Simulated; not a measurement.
# MnPt: altered inputs and their outcomes, part 2 of 2

Aim, for MnPt: alter the input in ways that users do by mistake, and trace each outcome to its cause.

DFT PBE, scalar-relativistic, plane waves, PAW. Earlier steps stand in the parts before.

The input of step 2, to which the differences refer:

```yaml
crystal:
  lattice:
    - [2.83, 0.0, 0.0]
    - [0.0, 2.83, 0.0]
    - [0.0, 0.0, 3.66]
  atoms:
    - { symbol: Mn, position: [0.0, 0.0, 0.0], spin: 4.05 }
    - { symbol: Pt, position: [0.5, 0.5, 0.5], spin: 0.42 }
basis:
  ecutwfc: 420
kpoints:
  mp_grid: { grid: [14, 14, 12] }
hamiltonian:
  xc: pbe
scf:
  occupations: { method: gaussian, width: 0.1 }
output:
  forces: true
  stress: true
  eigenvalues: true
  populations: true
  write_density: true
  write_potential: true
  elf: true
  volumetric_format: npy
magnetization:
  spin_polarized: true
```

### 4 Trial 2

input.yaml reads:

```yaml
crystal:
  lattice:
    - [2.83, 0.0, 0.0]
    - [0.0, 2.83, 0.0]
    - [0.0, 0.0, 3.66]
  atoms:
    - { symbol: Mn, position: [0.0, 0.0, 0.0], spin: 4.13 }
    - { symbol: Pt, position: [0.5, 0.5, 0.5], spin: 0.42 }
basis:
  ecutwfc: 420
kpoints:
  mp_grid: { grid: [1, 1, 1] }
hamiltonian:
  xc: pbe
scf:
  occupations: { method: gaussian, width: 0.1 }
output:
  forces: true
  stress: true
  eigenvalues: true
  populations: true
magnetization:
  spin_polarized: true
```

Run with:

```sh
dft run input.yaml --threads 1 --pin off --max-ram 2560MiB --backend cpu --events-out ev --progress --plain --runs-dir out
```

Output:

```text
Warning: RAYON_NUM_THREADS=1 ignored (pool sized by the plan → 1); use --threads N
Engine: dft, aarch64-unknown-linux-gnu
Pseudopotentials: kind: paw
Pseudopotential: Mn, paw, valence charge 15, recommended cutoff 420 eV (normal), Mn.paw
Pseudopotential: Pt, paw, valence charge 18, recommended cutoff 420 eV (normal), Pt.paw
Functional definition: PBE
  parameter kappa = 0.804
  parameter beta = 0.06672455060314922
  exchange = pbe_x(kappa = kappa, mu = beta*pi^2/3)
  correlation = pbe_c(beta = beta)
Crystal: 2 atoms, lattice volume = 29.313 Å³
Basis set: ecut = 420 eV, 545 PW (Γ), exchange–correlation on 40×40×50 points (8 copies of the dense FFT grid, shifted against one another)
Bands: 23, of which v1, the nominal top of the filled ones, is band 17 counted from 1 (16 counted from 0)
Symmetry: 16 space group operations
Space group: P4/mmm (ITA 123), of the structure as read, at distance tolerance 3.1e-5 Å
Magnetic group: BNS 123.339 (UNI 999), of the structure as read, at distance tolerance 3.1e-5 Å
k-points: 1
Non-local potential: Mn, projectors of the file, l = 0: 3, l = 1: 2, l = 2: 3, l = 3: 1
Non-local potential: Pt, projectors of the file, l = 0: 3, l = 1: 2, l = 2: 2, l = 3: 1
PAW form: soft (Blöchl's): semilocal exchange-correlation on the pseudo side does not see the compensation charge
PAW one-centre angular grid: Mn, 590 points (default); XC on 64 Gauss nodes
PAW one-centre angular grid: Pt, 590 points (default); XC on 64 Gauss nodes
Initial density: superposition of atomic densities (chi_scale 0.1, normalization cell)
Starting moments: Σ|m| = 4.55 μB on 2 of 2 sites
Initial wavefunctions: pseudopotential atomic-orbital guess
Functional: x = pbe(κ = 0.804, μ = 0.2195149727645171), c = pbe(β = 0.06672455060314922)
SCF iter   1: F=—  HF=-16424.268403 eV  |F-HF|=—  |Δ(HF+E_count)|=         —  Δρ=7.73e-2 (↑7.73e-2 ↓4.06e-2)  dr2=1.17e0  dr2_m=4.80e-1  M=4.995 μB ∫|m|=5.004 μB  β_m=0.30  ethr=3.10e-3  ⟨swp⟩=4.0  Hψ=164  notcnv=0
Mixer restart at iter 1: flushing history
preconditioner: auto → none  [insulator: Δε(μ)=0.414 eV  Ē_g=8.926 eV  σ=0.100 eV  W_gap=1.00  n_scr=6 (ndim 8)  ℏωp=28.3 eV  f_vac=0.000  D(μ)=0.23/eV (n_scr^D=0)  ε∞_Penn≈11.0]
SCF iter   2: F=—  HF=-16425.299803 eV  |F-HF|=—  |Δ(HF+E_count)|=    1.03e0  Δρ=3.93e-2 (↑3.93e-2 ↓3.11e-2)  dr2=2.44e-1  dr2_m=1.82e-1  M=4.996 μB ∫|m|=5.011 μB  β_m=0.43  ethr=3.10e-3  ⟨swp⟩=2.5  Hψ=79  notcnv=0  defer=3
SCF iter   3: F=—  HF=-16426.156380 eV  |F-HF|=—  |Δ(HF+E_count)|=   8.57e-1  Δρ=1.74e-2 (↑1.74e-2 ↓1.60e-2)  dr2=2.03e-1  dr2_m=2.39e-2  M=4.939 μB ∫|m|=4.971 μB  β_m=0.39  ethr=7.38e-4  ⟨swp⟩=2.5  Hψ=78  notcnv=0  defer=3
SCF iter   4: F=—  HF=-16426.366131 eV  |F-HF|=—  |Δ(HF+E_count)|=   2.10e-1  Δρ=5.91e-3 (↑5.77e-3 ↓5.91e-3)  dr2=5.34e-3  dr2_m=6.31e-3  M=4.979 μB ∫|m|=5.017 μB  β_m=0.55  ethr=6.16e-4  ⟨swp⟩=2.5  Hψ=77  notcnv=0  defer=3
SCF iter   5: F=—  HF=-16426.414402 eV  |F-HF|=—  |Δ(HF+E_count)|=   4.83e-2  Δρ=3.31e-3 (↑1.45e-3 ↓3.31e-3)  dr2=2.65e-3  dr2_m=1.38e-3  M=4.978 μB ∫|m|=5.023 μB  β_m=0.67  ethr=1.62e-5  ⟨swp⟩=2.0  Hψ=73  notcnv=0  defer=3
SCF iter   6: F=—  HF=-16426.415788 eV  |F-HF|=—  |Δ(HF+E_count)|=   1.39e-3  Δρ=4.79e-4 (↑4.79e-4 ↓4.31e-4)  dr2=3.81e-6  dr2_m=5.33e-5  M=4.983 μB ∫|m|=5.031 μB  β_m=0.77  ethr=8.03e-6  ⟨swp⟩=2.0  Hψ=58  notcnv=0  defer=3
SCF iter   7: F=—  HF=-16426.415794 eV  |F-HF|=—  |Δ(HF+E_count)|=   5.63e-6  Δρ=4.87e-5 (↑4.87e-5 ↓4.42e-5)  dr2=1.77e-6  dr2_m=1.53e-7  M=4.984 μB ∫|m|=5.032 μB  β_m=0.79  ethr=1.15e-8  ⟨swp⟩=2.0  Hψ=80  notcnv=0  defer=3
SCF iter   8: F=—  HF=-16428.446801 eV  |F-HF|=—  |Δ(HF+E_count)|=         —  Δρ=8.29e-2 (↑7.76e-2 ↓8.29e-2)  dr2=3.06e-1  dr2_m=1.52e0  M=3.044 μB ∫|m|=4.290 μB  β_m=1.00  ethr=5.38e-9  ⟨swp⟩=2.0  Hψ=58  notcnv=0  defer=3
Mixer restart at iter 8: flushing history
[... 2 lines left out ...]
SCF iter  10: F=—  HF=-16426.946801 eV  |F-HF|=—  |Δ(HF+E_count)|=   3.35e-1  Δρ=8.02e-2 (↑8.02e-2 ↓4.47e-2)  dr2=4.15e0  dr2_m=1.64e-1  M=3.000 μB ∫|m|=3.692 μB  β_m=0.57  ethr=1.52e-4  ⟨swp⟩=3.5  Hψ=125  notcnv=0  defer=3
SCF iter  11: F=—  HF=-16426.580212 eV  |F-HF|=—  |Δ(HF+E_count)|=   3.67e-1  Δρ=5.03e-2 (↑5.03e-2 ↓1.08e-2)  dr2=7.01e-1  dr2_m=1.92e-1  M=3.000 μB ∫|m|=3.170 μB  β_m=0.53  ethr=1.52e-4  ⟨swp⟩=3.0  Hψ=116  notcnv=0  defer=3
SCF iter  12: F=—  HF=-16426.473448 eV  |F-HF|=—  |Δ(HF+E_count)|=   1.07e-1  Δρ=1.76e-2 (↑1.76e-2 ↓3.96e-3)  dr2=7.59e-2  dr2_m=2.37e-2  M=3.000 μB ∫|m|=3.244 μB  β_m=0.50  ethr=1.52e-4  ⟨swp⟩=2.5  Hψ=96  notcnv=0  defer=3
SCF iter  13: F=—  HF=-16426.458934 eV  |F-HF|=—  |Δ(HF+E_count)|=   1.45e-2  Δρ=3.41e-3 (↑3.41e-3 ↓5.18e-4)  dr2=2.88e-3  dr2_m=8.68e-4  M=3.000 μB ∫|m|=3.281 μB  β_m=0.75  ethr=1.52e-4  ⟨swp⟩=2.0  Hψ=68  notcnv=0  defer=3
SCF iter  14: F=—  HF=-16426.458722 eV  |F-HF|=—  |Δ(HF+E_count)|=   2.13e-4  Δρ=6.18e-4 (↑6.18e-4 ↓2.04e-4)  dr2=5.14e-5  dr2_m=3.36e-5  M=3.000 μB ∫|m|=3.288 μB  β_m=0.67  ethr=8.73e-6  ⟨swp⟩=2.0  Hψ=56  notcnv=0  defer=3
SCF iter  15: F=—  HF=-16426.458713 eV  |F-HF|=—  |Δ(HF+E_count)|=   8.67e-6  Δρ=3.44e-4 (↑3.44e-4 ↓8.00e-5)  dr2=1.82e-5  dr2_m=7.49e-6  M=3.000 μB ∫|m|=3.290 μB  β_m=0.84  ethr=1.56e-7  ⟨swp⟩=2.0  Hψ=78  notcnv=0  defer=3
SCF iter  16: F=—  HF=-16426.458724 eV  |F-HF|=—  |Δ(HF+E_count)|=   1.05e-5  Δρ=2.16e-4 (↑2.16e-4 ↓3.61e-5)  dr2=3.98e-6  dr2_m=3.61e-6  M=3.000 μB ∫|m|=3.290 μB  β_m=0.92  ethr=5.51e-8  ⟨swp⟩=2.5  Hψ=77  notcnv=0  defer=3
SCF iter  17: F=—  HF=-16426.458728 eV  |F-HF|=—  |Δ(HF+E_count)|=   4.81e-6  Δρ=7.20e-5 (↑7.20e-5 ↓2.42e-5)  dr2=6.12e-7  dr2_m=4.20e-7  M=3.000 μB ∫|m|=3.293 μB  β_m=0.92  ethr=1.21e-8  ⟨swp⟩=2.0  Hψ=79  notcnv=0  defer=3
SCF iter  18: F=—  HF=-16426.458729 eV  |F-HF|=—  |Δ(HF+E_count)|=   2.57e-7  Δρ=1.71e-5 (↑1.71e-5 ↓2.70e-6)  dr2=4.73e-8  dr2_m=2.11e-8  M=3.000 μB ∫|m|=3.292 μB  β_m=0.94  ethr=1.85e-9  ⟨swp⟩=2.0  Hψ=75  notcnv=0  defer=3
SCF iter  19: F=-16426.458729 eV  HF=-16426.458729 eV  |F-HF|=3.86e-10  |Δ(HF+E_count)|=   1.69e-8  Δρ=7.62e-6 (↑7.62e-6 ↓4.89e-7)  dr2=3.92e-9  dr2_m=3.95e-9  M=3.000 μB ∫|m|=3.293 μB  ethr=1.43e-10  ⟨swp⟩=5.0  Hψ=196  notcnv=0
SCF 1 converged in 19 iterations: F = -16426.458729 eV  dr2 = 3.92e-9
SCF converged after 19 iterations
Magnetization: 3.0000 μB (18.0000 up, 15.0000 down)
Absolute magnetization: 3.2840 μB (∫|ρ↑−ρ↓|, with the PAW one-centre terms)
Spin contamination: 0.1789 ħ² per cell (⟨S²⟩ above its minimum at these occupations)
Per-site moments (μB) at R_I (Å): [(2.8379200699089853, 1.1185787683205417), (0.13885664818769558, 1.1185787683205417)]
Free energy (F): -16426.458729 eV
Harris-Foulkes:  -16426.458729 eV  (|F-HF|=3.86e-10)
Internal energy: -16426.395731 eV  (E = F + TS)
E sigma→0 (E₀):  -16426.427230 eV
Entropy (-TS):   -0.062998 eV (-31.499 meV/atom)
Fermi energy:    20.493962 eV
--- Per-component energies (eV) ---
  E_band       = -339.767972
  E_kinetic    = 951.678494
  E_local      = -3401.901521  (includes V_loc(G=0)·N_el)
  E_nonlocal   = 458.282696
  E_hartree    = 1355.485810
  E_xc         = -376.624078
  E_vxc        = -449.634994  (∫ρ·V_xc dr)
  E_paw        = -10766.771574  (= ΣΔE_a)
  E_vpaw       = -609.164955  (= ΣTr[D̂ρ^β])
  E_aug_tail   = 0.000183  (compensation charges beyond the density's cutoff)
  E_ewald      = -4646.545741
  E_smearing   = -0.062998  (= −TS)
  E_closure    = 0.000000  (closes the sum)
  Σ components = -16426.458729   (vs F -16426.458729, Δ=0.00e0)
--- Forces (eV/Å), atoms counted from 1 ---
  atom   1  Mn     0.00000000     0.00000000     0.00000000
  atom   2  Pt    -0.00000000     0.00000000     0.00000000
  max |Σ_I F_I| component: 4.75e-27 eV/Å
--- Stress (GPa, compression-positive) ---
       11.107357       0.000000       0.000000
        0.000000      11.107357       0.000000
        0.000000       0.000000     -24.319046
  P = ⅓ Tr σ = -0.7014 GPa (-7.014 kbar)
--- Band table (eV) ---
  k-point 0 ↑: bands = ["-77.6685", "-59.6680", "-32.4858", "-31.7324", "-31.7324", "-29.1499", "-28.0884", "-28.0884", "10.2998", "13.8089", "14.5849", "16.9461", "16.9461", "18.8487", "18.8744", "19.1574", "20.4284", "20.4284", "20.5205", "22.4884", "30.1538", "30.1538", "30.2716"]
  k-point 0 ↓: bands = ["-77.5589", "-56.4983", "-32.1144", "-31.7270", "-31.7270", "-25.3737", "-25.3274", "-25.3274", "10.5128", "14.3255", "14.7563", "17.6889", "17.6889", "19.1102", "20.0620", "21.5688", "22.9059", "22.9572", "22.9572", "23.1505", "30.5014", "30.5014", "31.2229"]
--- Löwdin populations: 2 sites ---
  site symbol       q [e]    m [muB]
     0     Mn     14.8781     2.9186
     1     Pt     18.0828     0.0917
  spilling = 0.001185 (of n_electrons = 33.000000)
```

Run time: 1.4 s. Hardware: 1 thread of Arm Neoverse V1, shared host; peak memory 0.28 GiB.

Cause: The run ends without an error, yet its numbers are not those of the crystal and state that were meant. The fault is one k-point for a metal. One point can't sample a Fermi surface. It gives an energy at zero smearing 1.98 eV per atom below the sound run's, a pressure of -0.7 GPa against 4.7, a gap of 0.09 eV where the sound run has none and site moments Mn +2.84, Pt +0.14 μB against Mn +3.75, Pt +0.39. The cure is a converged mesh.

### 5 Results

The summary covers parts 1 to 2.

| quantity | value |
| --- | --- |
| trial 1 | a cutoff far under the potentials' need: converged, wrong result |
| trial 2 | one k-point for a metal: converged, wrong result |

**Reading.** Of the 2 altered inputs in this session: 2 finished with a wrong result. Those that finish are the dangerous kind: their numbers look like results, and only the log's warnings or a comparison with a sound run give them away. These runs have no spin-orbit coupling; with Pt it would split and shift bands. The settings are coarse, so take the values as rough.
